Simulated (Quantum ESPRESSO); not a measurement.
Runs of Quantum ESPRESSO 7.5 on BIr. It takes space group P-6m2 (No. 187, hexagonal). The conventional cell has a = 3.042 Å, b = 3.042 Å, c = 2.703 Å, α = 90.00°, β = 90.00°, γ = 120.00°. Ir (site symmetry -6m2) has 6 B at 2.22 Å as nearest neighbours. B (site symmetry -6m2) is surrounded by 6 Ir at 2.22 Å. The cell comes from a database or a generator and needn't be the stable form of this composition.

```tsv
level	U	mixing beta	gap on the mesh (eV)	pressure (GPa)
PBEsol+U	Ir d U = 2 eV	0.3	none	-5.4
PBEsol	-	0.5	none	-5.4
PBEsol+U	Ir d U = 4 eV	0.3	none	(a)
PBEsol+U	Ir d U = 3 eV	0.3	none	-5.4
PBEsol+U	Ir d U = 5 eV	0.3	none	-5.2
```

Alike in all rows: task single point; potentials or basis GBRV 1.5 PBEsol; no spin polarisation; cell as given; k mesh 10 × 10 × 10; cutoff (eV) 612; smearing fermi-dirac 0.05 eV.

Question: Fill in the values left out.

Answer: (a) -5.3.

Caveats: U without spin polarisation on a metal has little footing (some runs); the U is typed as a test and isn't derived for this compound (some runs).

A k mesh can miss the band edges, and the runs leave out spin-orbit coupling on Ir.

A gap of «none» marks a metal or a gap under the smearing width.

Wall time of the runs with 2 atoms in the input: PBEsol single point, 7.8 s; PBEsol+U single point (4 runs), 9.8 to 12 s each. They ran on 2 MPI ranks of Arm Neoverse V2. The times give a sense of scale, and aren't a controlled comparison. The hosts were shared with other jobs.
